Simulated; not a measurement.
Crystal: CuNiO2.

```
Cu Ni O
1.0
     2.74639   -1.43237    0.00000
     2.74639    1.43237    0.00000
    -2.72488    0.00000    5.00280
Cu Ni O
1 1 2
Direct
  0.00000 0.00000 0.00000
  0.00000 0.00000 0.50000
  0.42908 0.42908 0.73130
  0.57092 0.57092 0.26870
```

The cell comes from a database or a generator and needn't be the stable form of this composition.

Base run:

* Program: an electronic-structure code
* Functional: PBEsol
* Potentials or basis: all-electron LAPW, scalar-relativistic
* Cutoff: 387 eV
* Density cutoff: 1550 eV
* Basis error allowed: 0.002 eV/atom
* k mesh: 11 × 11 × 6
* Occupations: fermi-dirac, width 0.05 eV
* Spin: collinear spin, ferromagnetic start
* Starting moments: [0.6, 1.0, 0.0, 0.0] μB

Its results: pressure -10.8 GPa; net moment 1.01 μB per cell; site moments Cu -0.34; Ni +1.26; O +0.04 μB; largest force 0.487 eV/Å.

Problem. The run is repeated on the same cell with these changes: functional from PBEsol to LDA. What comes out?

Solution. Pressure -18.3 GPa; net moment 1.00 μB per cell; site moments Cu -0.24; Ni +1.11; O +0.06 μB; largest force 0.629 eV/Å.

LDA binds more tightly than PBEsol, so the same cell stands under less pressure.

Not every run made on this cell is shown here.

Wall-clock times with 4 atoms in the input: LDA band structure, 97 s; PBEsol band structure, 1.7 min. They ran on 4 threads of AMD EPYC 7R43 (Zen 3). Launch command: `dft run input.yaml --threads 4 --pin off --max-ram 12288MiB --backend cpu --events-out ev --progress --plain --runs-dir out`. This isn't a like-for-like benchmark. The hosts were shared, and the program was a development build.
